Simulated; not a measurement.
# Ta: biaxial against axial strain, part 2 of 3

This session takes Ta and sets out to map the energy over biaxial and axial strain.

DFT PBE, scalar-relativistic, plane waves, PAW. The steps go on from the part before.

## 11. Point p = 0.030, q = 0.030

input.yaml

```yaml
crystal:
  lattice:
    - [-1.7008184, 1.7008184, 1.7008184]
    - [1.7008184, -1.7008184, 1.7008184]
    - [1.7008184, 1.7008184, -1.7008184]
  atoms:
    - { symbol: Ta, position: [0.0, 0.0, 0.0] }
basis:
  ecutwfc: 420
kpoints:
  mp_grid: { grid: [20, 20, 20] }
hamiltonian:
  xc: pbe
scf:
  occupations: { method: gaussian, width: 0.15 }
output:
  forces: true
  stress: true
  eigenvalues: true
```

Command:

```
> dft run input.yaml --threads 1 --pin off --max-ram 2560MiB --backend cpu --events-out ev --progress --plain --runs-dir out
```

Standard output, cut to the lines that bear on the results:

```text
[...]
SCF converged after 6 iterations
Free energy (F): -9932.201217 eV
[...]
E sigma→0 (E₀):  -9932.193186 eV
Entropy (-TS):   -0.016062 eV (-16.062 meV/atom)
Fermi energy:    16.843014 eV
[...]
--- Forces (eV/Å), atoms counted from 1 ---
  atom   1  Ta    -0.00000000     0.00000000    -0.00000000
[...]
--- Stress (GPa, compression-positive) ---
      -12.463993       0.000000       0.000000
        0.000000     -12.463993       0.000000
       -0.000000      -0.000000     -12.463993
  P = ⅓ Tr σ = -12.4640 GPa (-124.640 kbar)
--- Band table (eV; the first three rows and the last of 256) ---
  k-point 0: bands = ["-50.4838", "-16.5304", "-16.5304", "-16.5304", "9.2817", "17.5607", "17.5607", "17.5607", "20.5313", "20.5313", "31.0980"]
[...]
```

Wall time 1.9 s (1 thread of Intel Xeon Platinum 8488C (Sapphire Rapids), shared host); peak memory 0.38 GiB.

## 12. At p = -0.030, q = -0.015

input.yaml: that of step 11 with these lines changed.

```diff
@@ -2,5 +2,5 @@
   lattice:
-    - [-1.7008184, 1.7008184, 1.7008184]
-    - [1.7008184, -1.7008184, 1.7008184]
-    - [1.7008184, 1.7008184, -1.7008184]
+    - [-1.6017416, 1.6017416, 1.6265108]
+    - [1.6017416, -1.6017416, 1.6265108]
+    - [1.6017416, 1.6017416, -1.6265108]
   atoms:
```

Command:

```
> dft run input.yaml --threads 1 --pin off --max-ram 2560MiB --backend cpu --events-out ev --progress --plain --runs-dir out
```

Standard output, cut to the lines that bear on the results:

```text
[...]
SCF converged after 6 iterations
Free energy (F): -9932.158295 eV
[...]
E sigma→0 (E₀):  -9932.151417 eV
Entropy (-TS):   -0.013757 eV (-13.757 meV/atom)
Fermi energy:    20.298018 eV
[...]
--- Forces (eV/Å), atoms counted from 1 ---
  atom   1  Ta     0.00000000     0.00000000    -0.00000000
[...]
--- Stress (GPa, compression-positive) ---
       22.067404       0.000000       0.000000
        0.000000      22.067404       0.000000
        0.000000       0.000000      19.811229
  P = ⅓ Tr σ = 21.3153 GPa (213.153 kbar)
--- Band table (eV; the first three rows and the last of 641) ---
  k-point 0: bands = ["-46.5808", "-12.4167", "-12.4134", "-12.4134", "12.1297", "20.9656", "20.9656", "21.1768", "24.4327", "24.7292", "35.0471"]
[...]
```

It took 3.9 s on 1 thread of Intel Xeon Platinum 8488C (Sapphire Rapids), shared host; peak memory 0.45 GiB.

## 13. At p = -0.030, q = 0.015

input.yaml: that of step 12 with these lines changed.

```diff
@@ -2,5 +2,5 @@
   lattice:
-    - [-1.6017416, 1.6017416, 1.6265108]
-    - [1.6017416, -1.6017416, 1.6265108]
-    - [1.6017416, 1.6017416, -1.6265108]
+    - [-1.6017416, 1.6017416, 1.6760492]
+    - [1.6017416, -1.6017416, 1.6760492]
+    - [1.6017416, 1.6017416, -1.6760492]
   atoms:
```

Command:

```
> dft run input.yaml --threads 1 --pin off --max-ram 2560MiB --backend cpu --events-out ev --progress --plain --runs-dir out
```

Standard output, cut to the lines that bear on the results:

```text
[...]
SCF converged after 6 iterations
Free energy (F): -9932.204788 eV
[...]
E sigma→0 (E₀):  -9932.197691 eV
Entropy (-TS):   -0.014195 eV (-14.195 meV/atom)
Fermi energy:    19.637710 eV
[...]
--- Forces (eV/Å), atoms counted from 1 ---
  atom   1  Ta    -0.00000000     0.00000000     0.00000000
[...]
--- Stress (GPa, compression-positive) ---
       15.634752       0.000000       0.000000
        0.000000      15.634752       0.000000
        0.000000       0.000000       9.815584
  P = ⅓ Tr σ = 13.6950 GPa (136.950 kbar)
--- Band table (eV; the first three rows and the last of 641) ---
  k-point 0: bands = ["-47.3193", "-13.2077", "-13.2004", "-13.2004", "11.5668", "20.1943", "20.1943", "20.7840", "23.3772", "24.1953", "33.9263"]
[...]
```

Wall time 3.9 s (1 thread of Intel Xeon Platinum 8488C (Sapphire Rapids), shared host); peak memory 0.45 GiB.

## 14. p = -0.015, q = -0.030

input.yaml: that of step 13 with these lines changed.

```diff
@@ -2,5 +2,5 @@
   lattice:
-    - [-1.6017416, 1.6017416, 1.6760492]
-    - [1.6017416, -1.6017416, 1.6760492]
-    - [1.6017416, 1.6017416, -1.6760492]
+    - [-1.6265108, 1.6265108, 1.6017416]
+    - [1.6265108, -1.6265108, 1.6017416]
+    - [1.6265108, 1.6265108, -1.6017416]
   atoms:
```

Command:

```
> dft run input.yaml --threads 1 --pin off --max-ram 2560MiB --backend cpu --events-out ev --progress --plain --runs-dir out
```

Standard output, cut to the lines that bear on the results:

```text
[...]
SCF converged after 6 iterations
Free energy (F): -9932.189315 eV
[...]
E sigma→0 (E₀):  -9932.182365 eV
Entropy (-TS):   -0.013901 eV (-13.901 meV/atom)
Fermi energy:    19.951477 eV
[...]
--- Forces (eV/Å), atoms counted from 1 ---
  atom   1  Ta    -0.00000000     0.00000000     0.00000000
[...]
--- Stress (GPa, compression-positive) ---
       16.515791       0.000000       0.000000
        0.000000      16.515791       0.000000
        0.000000      -0.000000      18.756167
  P = ⅓ Tr σ = 17.2626 GPa (172.626 kbar)
--- Band table (eV; the first three rows and the last of 641) ---
  k-point 0: bands = ["-46.9615", "-12.8225", "-12.8225", "-12.8186", "11.8391", "20.5527", "20.7642", "20.7642", "24.0340", "24.3305", "34.7353"]
[...]
```

Wall time 3.9 s (1 thread of Intel Xeon Platinum 8488C (Sapphire Rapids), shared host); peak memory 0.46 GiB.

## 15. Point p = -0.015, q = 0.000

input.yaml: that of step 14 with these lines changed.

```diff
@@ -2,5 +2,5 @@
   lattice:
-    - [-1.6265108, 1.6265108, 1.6017416]
-    - [1.6265108, -1.6265108, 1.6017416]
-    - [1.6265108, 1.6265108, -1.6017416]
+    - [-1.6265108, 1.6265108, 1.65128]
+    - [1.6265108, -1.6265108, 1.65128]
+    - [1.6265108, 1.6265108, -1.65128]
   atoms:
```

Command:

```
> dft run input.yaml --threads 1 --pin off --max-ram 2560MiB --backend cpu --events-out ev --progress --plain --runs-dir out
```

Standard output, cut to the lines that bear on the results:

```text
[...]
SCF converged after 6 iterations
Free energy (F): -9932.233378 eV
[...]
E sigma→0 (E₀):  -9932.226302 eV
Entropy (-TS):   -0.014153 eV (-14.153 meV/atom)
Fermi energy:    19.279856 eV
[...]
--- Forces (eV/Å), atoms counted from 1 ---
  atom   1  Ta     0.00000000    -0.00000000     0.00000000
[...]
--- Stress (GPa, compression-positive) ---
       10.477961       0.000000       0.000000
        0.000000      10.477961       0.000000
        0.000000       0.000000       8.463775
  P = ⅓ Tr σ = 9.8066 GPa (98.066 kbar)
--- Band table (eV; the first three rows and the last of 641) ---
  k-point 0: bands = ["-47.7065", "-13.6160", "-13.6126", "-13.6126", "11.2785", "19.9603", "19.9603", "20.1573", "23.2674", "23.5407", "33.8552"]
[...]
```

Wall time 4 s (1 thread of Intel Xeon Platinum 8488C (Sapphire Rapids), shared host); peak memory 0.46 GiB.

## 16. p = -0.015, q = 0.030

input.yaml

```yaml
crystal:
  lattice:
    - [-1.6265108, 1.6265108, 1.7008184]
    - [1.6265108, -1.6265108, 1.7008184]
    - [1.6265108, 1.6265108, -1.7008184]
  atoms:
    - { symbol: Ta, position: [0.0, 0.0, 0.0] }
basis:
  ecutwfc: 420
kpoints:
  mp_grid: { grid: [20, 20, 20] }
hamiltonian:
  xc: pbe
scf:
  occupations: { method: gaussian, width: 0.15 }
output:
  forces: true
  stress: true
  eigenvalues: true
  write_density: true
  write_potential: true
  elf: true
  volumetric_format: npy
```

Command:

```
> dft run input.yaml --threads 1 --pin off --max-ram 2560MiB --backend cpu --events-out ev --progress --plain --runs-dir out
```

Standard output, cut to the lines that bear on the results:

```text
[...]
SCF converged after 6 iterations
Free energy (F): -9932.246823 eV
[...]
E sigma→0 (E₀):  -9932.239446 eV
Entropy (-TS):   -0.014753 eV (-14.753 meV/atom)
Fermi energy:    18.660080 eV
[...]
--- Forces (eV/Å), atoms counted from 1 ---
  atom   1  Ta    -0.00000000     0.00000000     0.00000000
[...]
--- Stress (GPa, compression-positive) ---
        5.110302       0.000000       0.000000
        0.000000       5.110302       0.000000
        0.000000       0.000000       0.062021
  P = ⅓ Tr σ = 3.4275 GPa (34.275 kbar)
--- Band table (eV; the first three rows and the last of 641) ---
  k-point 0: bands = ["-48.4145", "-14.3680", "-14.3606", "-14.3606", "10.7546", "19.2280", "19.2280", "19.7781", "22.2695", "23.0245", "32.7858"]
[...]
```

Run time: 5.8 s. Hardware: 1 thread of Intel Xeon Platinum 8488C (Sapphire Rapids), shared host; peak memory 0.47 GiB.

Axes a, b and c in the maps are those of this run's conventional cell (a, b, c = 3.253, 3.253, 3.402 Å).

Density in a lattice plane of the grid's cell (edges 3.25 and 3.40 Å, at 0.000 of the third edge), which holds Ta.

Ten even steps from ' ' (0.21 e/Å³) to '@' (4.42 e/Å³):
```
%%@@@@@@##==..                  ..==##@@@@@@
@@@@@@%%++--..                  ..--++%%@@@@
%%%%##++--::                      ::--++##%%
++++==--::..                      ..::--==++
::::::..                              ..::::
                                            
                                            
                                            
                                            
                                            
                                            
                                            
                                            
                                            
::::::..                              ..::::
++++==--::..                      ..::--==++
%%%%##++--::                      ::--++##%%
@@@@@@%%++--..                  ..--++%%@@@@
%%@@@@@@##==..                  ..==##@@@@@@
**%%@@@@##==::                  ::==##@@@@%%
```
Columns run along the first of these edges and rows up along the second, over one cell in 22 and 20 even steps from the bottom left corner. Atoms in the plane (fractional): Ta at (0.00, 0.00).

ELF in the same plane.

Ten even steps from ' ' (0.00) to '@' (0.70):
```
..--**@@@@%%++::::--==++==--::::++%%@@@@**--
**##%%@@@@##==::::==++**++==::::==##@@@@%%##
@@@@@@@@%%++--::--++**##**++--::--++%%@@@@@@
@@@@%%##++==----==**######**==----==++##%%@@
**++++==------==++####%%####++==------==++++
::::::::----==++**##########**++==----::::::
::::::----==++**##############****==----::::
----====++****####**********####****++====--
++++++**########****++++++****########**++++
******##########****++++++****##########****
++++++**########****++++++****########**++++
----====++****####**********####****++====--
::::::----==****##############**++==----::::
::::::::----==++**##########**++==----::::::
**++++==------==++####%%####++==------==++++
@@@@%%##++==----==**######**==----==++##%%@@
@@@@@@@@%%++--::--++**##**++--::--++%%@@@@@@
**##%%@@@@##==::::==++**++==::::==##@@@@%%##
..--**@@@@%%++::::--==++==--::::++%%@@@@**--
  ..==%%@@%%++::::--==++==--::::++%%@@%%==..
```
Columns run along the first of these edges and rows up along the second, over one cell in 22 and 20 even steps from the bottom left corner. Atoms in the plane (fractional): Ta at (0.00, 0.00).

Both are smooth fields of the valence electrons: close to the nuclei they are not physical.

The highest ELF values outside the cores: 0.56 between the atoms, 1.8 Å from Ta.

## 17. p = 0.000, q = -0.015

input.yaml: that of step 16 with these lines changed.

```diff
@@ -2,5 +2,5 @@
   lattice:
-    - [-1.6265108, 1.6265108, 1.7008184]
-    - [1.6265108, -1.6265108, 1.7008184]
-    - [1.6265108, 1.6265108, -1.7008184]
+    - [-1.65128, 1.65128, 1.6265108]
+    - [1.65128, -1.65128, 1.6265108]
+    - [1.65128, 1.65128, -1.6265108]
   atoms:
```

Command:

```
> dft run input.yaml --threads 1 --pin off --max-ram 2560MiB --backend cpu --events-out ev --progress --plain --runs-dir out
```

Standard output, cut to the lines that bear on the results:

```text
[...]
SCF converged after 6 iterations
Free energy (F): -9932.246789 eV
[...]
E sigma→0 (E₀):  -9932.239634 eV
Entropy (-TS):   -0.014309 eV (-14.309 meV/atom)
Fermi energy:    18.954804 eV
[...]
--- Forces (eV/Å), atoms counted from 1 ---
  atom   1  Ta    -0.00000000     0.00000000    -0.00000000
[...]
--- Stress (GPa, compression-positive) ---
        5.741155       0.000000       0.000000
        0.000000       5.741155      -0.000000
       -0.000000       0.000000       7.696791
  P = ⅓ Tr σ = 6.3930 GPa (63.930 kbar)
--- Band table (eV; the first three rows and the last of 641) ---
  k-point 0: bands = ["-48.0712", "-14.0013", "-14.0013", "-13.9974", "11.0082", "19.5689", "19.7662", "19.7662", "22.8878", "23.1609", "33.5579"]
[...]
```

Wall time 5.7 s (1 thread of Intel Xeon Platinum 8488C (Sapphire Rapids), shared host); peak memory 0.47 GiB.

Axes a, b and c in the maps are those of this run's conventional cell (a, b, c = 3.303, 3.303, 3.253 Å).

Density in a lattice plane of the grid's cell (edges 3.30 and 3.25 Å, at 0.000 of the third edge), which holds Ta.

Ten even steps from '0' (0.23 e/Å³) to '9' (4.43 e/Å³):
```
899985210000000001258999
999864200000000000246899
988642100000000000124688
655421000000000000012455
332110000000000000001123
110000000000000000000001
000000000000000000000000
000000000000000000000000
000000000000000000000000
000000000000000000000000
000000000000000000000000
000000000000000000000000
000000000000000000000000
110000000000000000000001
332110000000000000001123
655421000000000000012455
988642100000000000124688
999864200000000000246899
899985210000000001258999
689985310000000001358998
```
Columns run along the first of these edges and rows up along the second, over one cell in 24 and 20 even steps from the bottom left corner. Atoms in the plane (fractional): Ta at (0.00, 0.00).

ELF in the same plane.

Ten even steps from '0' (0.00) to '9' (0.72):
```
125898631235553213689852
568998532345654323589986
899996422356665322469999
998864323466766432346889
666543334567776543334566
333323345667776654332333
222234556666666665543222
233445667666666676654433
445567777666566677776554
555677777665556677777655
445567777666566677776554
233445667666666676654433
222234556666666665543222
333323345667776654332333
666543334567776543334566
998864323466766432346889
899996422356665322469999
568998532345654323589986
125898631235553213689852
014798631234543213689741
```
Columns run along the first of these edges and rows up along the second, over one cell in 24 and 20 even steps from the bottom left corner. Atoms in the plane (fractional): Ta at (0.00, 0.00).

Both are smooth fields of the valence electrons: close to the nuclei they are not physical.

The highest ELF values outside the cores: 0.55 between the atoms, 1.8 Å from Ta.

## 18. p = 0.000, q = 0.015

input.yaml

```yaml
crystal:
  lattice:
    - [-1.65128, 1.65128, 1.6760492]
    - [1.65128, -1.65128, 1.6760492]
    - [1.65128, 1.65128, -1.6760492]
  atoms:
    - { symbol: Ta, position: [0.0, 0.0, 0.0] }
basis:
  ecutwfc: 420
kpoints:
  mp_grid: { grid: [20, 20, 20] }
hamiltonian:
  xc: pbe
scf:
  occupations: { method: gaussian, width: 0.15 }
output:
  forces: true
  stress: true
  eigenvalues: true
```

Command:

```
> dft run input.yaml --threads 1 --pin off --max-ram 2560MiB --backend cpu --events-out ev --progress --plain --runs-dir out
```

Standard output, cut to the lines that bear on the results:

```text
[...]
SCF converged after 6 iterations
Free energy (F): -9932.257590 eV
[...]
E sigma→0 (E₀):  -9932.250271 eV
Entropy (-TS):   -0.014636 eV (-14.636 meV/atom)
Fermi energy:    18.323664 eV
[...]
--- Forces (eV/Å), atoms counted from 1 ---
  atom   1  Ta     0.00000000     0.00000000     0.00000000
[...]
--- Stress (GPa, compression-positive) ---
        0.721046       0.000000       0.000000
        0.000000       0.721046       0.000000
        0.000000       0.000000      -1.025410
  P = ⅓ Tr σ = 0.1389 GPa (1.389 kbar)
--- Band table (eV; the first three rows and the last of 641) ---
  k-point 0: bands = ["-48.7848", "-14.7550", "-14.7517", "-14.7517", "10.4864", "19.0039", "19.0039", "19.1876", "22.1570", "22.4094", "32.7188"]
[...]
```

Run time: 4.2 s. Hardware: 1 thread of Intel Xeon Platinum 8488C (Sapphire Rapids), shared host; peak memory 0.46 GiB.

## 19. p = 0.015, q = -0.030

input.yaml: that of step 18 with these lines changed.

```diff
@@ -2,5 +2,5 @@
   lattice:
-    - [-1.65128, 1.65128, 1.6760492]
-    - [1.65128, -1.65128, 1.6760492]
-    - [1.65128, 1.65128, -1.6760492]
+    - [-1.6760492, 1.6760492, 1.6017416]
+    - [1.6760492, -1.6760492, 1.6017416]
+    - [1.6760492, 1.6760492, -1.6017416]
   atoms:
```

Command:

```
> dft run input.yaml --threads 1 --pin off --max-ram 2560MiB --backend cpu --events-out ev --progress --plain --runs-dir out
```

Standard output, cut to the lines that bear on the results:

```text
[...]
SCF converged after 6 iterations
Free energy (F): -9932.246542 eV
[...]
E sigma→0 (E₀):  -9932.238962 eV
Entropy (-TS):   -0.015159 eV (-15.159 meV/atom)
Fermi energy:    18.660877 eV
[...]
--- Forces (eV/Å), atoms counted from 1 ---
  atom   1  Ta     0.00000000     0.00000000    -0.00000000
[...]
--- Stress (GPa, compression-positive) ---
        1.793346       0.000000       0.000000
        0.000000       1.793346       0.000000
        0.000000       0.000000       6.862882
  P = ⅓ Tr σ = 3.4832 GPa (34.832 kbar)
--- Band table (eV; the first three rows and the last of 641) ---
  k-point 0: bands = ["-48.4147", "-14.3670", "-14.3670", "-14.3550", "10.7550", "19.0173", "19.6095", "19.6095", "22.2389", "23.0567", "33.0283"]
[...]
```

It took 4 s on 1 thread of Intel Xeon Platinum 8488C (Sapphire Rapids), shared host; peak memory 0.46 GiB.

## 20. At p = 0.015, q = 0.000

input.yaml: that of step 19 with these lines changed.

```diff
@@ -2,5 +2,5 @@
   lattice:
-    - [-1.6760492, 1.6760492, 1.6017416]
-    - [1.6760492, -1.6760492, 1.6017416]
-    - [1.6760492, 1.6760492, -1.6017416]
+    - [-1.6760492, 1.6760492, 1.65128]
+    - [1.6760492, -1.6760492, 1.65128]
+    - [1.6760492, 1.6760492, -1.65128]
   atoms:
```

Command:

```
> dft run input.yaml --threads 1 --pin off --max-ram 2560MiB --backend cpu --events-out ev --progress --plain --runs-dir out
```

Standard output, cut to the lines that bear on the results:

```text
[...]
SCF converged after 6 iterations
Free energy (F): -9932.255370 eV
[...]
E sigma→0 (E₀):  -9932.247940 eV
Entropy (-TS):   -0.014862 eV (-14.862 meV/atom)
Fermi energy:    18.017374 eV
[...]
--- Forces (eV/Å), atoms counted from 1 ---
  atom   1  Ta    -0.00000000     0.00000000    -0.00000000
[...]
--- Stress (GPa, compression-positive) ---
       -3.252733       0.000000       0.000000
        0.000000      -3.252733       0.000000
        0.000000       0.000000      -1.613803
  P = ⅓ Tr σ = -2.7064 GPa (-27.064 kbar)
--- Band table (eV; the first three rows and the last of 641) ---
  k-point 0: bands = ["-49.1340", "-15.1211", "-15.1211", "-15.1174", "10.2345", "18.6325", "18.8165", "18.8165", "21.7954", "22.0477", "32.4357"]
[...]
```

It took 4 s on 1 thread of Intel Xeon Platinum 8488C (Sapphire Rapids), shared host; peak memory 0.45 GiB.

## 21. At p = 0.015, q = 0.030

input.yaml: that of step 20 with these lines changed.

```diff
@@ -2,5 +2,5 @@
   lattice:
-    - [-1.6760492, 1.6760492, 1.65128]
-    - [1.6760492, -1.6760492, 1.65128]
-    - [1.6760492, 1.6760492, -1.65128]
+    - [-1.6760492, 1.6760492, 1.7008184]
+    - [1.6760492, -1.6760492, 1.7008184]
+    - [1.6760492, 1.6760492, -1.7008184]
   atoms:
```

Command:

```
> dft run input.yaml --threads 1 --pin off --max-ram 2560MiB --backend cpu --events-out ev --progress --plain --runs-dir out
```

Standard output, cut to the lines that bear on the results:

```text
[...]
SCF converged after 6 iterations
Free energy (F): -9932.236756 eV
[...]
E sigma→0 (E₀):  -9932.229036 eV
Entropy (-TS):   -0.015439 eV (-15.439 meV/atom)
Fermi energy:    17.421028 eV
[...]
--- Forces (eV/Å), atoms counted from 1 ---
  atom   1  Ta    -0.00000000     0.00000000     0.00000000
[...]
--- Stress (GPa, compression-positive) ---
       -7.404004      -0.000000      -0.000000
       -0.000000      -7.404004       0.000000
       -0.000000       0.000000      -8.858149
  P = ⅓ Tr σ = -7.8887 GPa (-78.887 kbar)
--- Band table (eV; the first three rows and the last of 641) ---
  k-point 0: bands = ["-49.8177", "-15.8379", "-15.8348", "-15.8348", "9.7478", "18.0929", "18.0929", "18.2644", "21.0986", "21.3317", "31.6354"]
[...]
```

Run time: 4.2 s. Hardware: 1 thread of Intel Xeon Platinum 8488C (Sapphire Rapids), shared host; peak memory 0.46 GiB.

## 22. p = 0.030, q = -0.015

input.yaml: that of step 21 with these lines changed.

```diff
@@ -2,5 +2,5 @@
   lattice:
-    - [-1.6760492, 1.6760492, 1.7008184]
-    - [1.6760492, -1.6760492, 1.7008184]
-    - [1.6760492, 1.6760492, -1.7008184]
+    - [-1.7008184, 1.7008184, 1.6265108]
+    - [1.7008184, -1.7008184, 1.6265108]
+    - [1.7008184, 1.7008184, -1.6265108]
   atoms:
```

Command:

```
> dft run input.yaml --threads 1 --pin off --max-ram 2560MiB --backend cpu --events-out ev --progress --plain --runs-dir out
```

Standard output, cut to the lines that bear on the results:

```text
Warning: RAYON_NUM_THREADS=1 ignored (pool sized by the plan → 1); use --threads N
[...]
[... 3 set-up lines as earlier in the session ...]
[...]
Crystal: 1 atoms, lattice volume = 18.821 Å³
Basis set: ecut = 420 eV, 357 PW (Γ), exchange–correlation on 40×40×40 points (8 copies of the dense FFT grid, shifted against one another)
[...]
Fermi energy:    17.737941 eV
[...]
--- Forces (eV/Å), atoms counted from 1 ---
  atom   1  Ta    -0.00000000    -0.00000000     0.00000000
[...]
--- Stress (GPa, compression-positive) ---
       -6.475119       0.000000       0.000000
        0.000000      -6.475119       0.000000
        0.000000      -0.000000      -2.290757
  P = ⅓ Tr σ = -5.0803 GPa (-50.803 kbar)
--- Band table (eV; the first three rows and the last of 641) ---
  k-point 0: bands = ["-49.4646", "-15.4702", "-15.4702", "-15.4591", "9.9981", "18.1110", "18.6634", "18.6634", "21.1843", "21.9395", "31.9288"]
[...]
```

It took 4.5 s on 1 thread of Intel Xeon Platinum 8488C (Sapphire Rapids), shared host; peak memory 0.46 GiB.

[end of part 2 of 3]
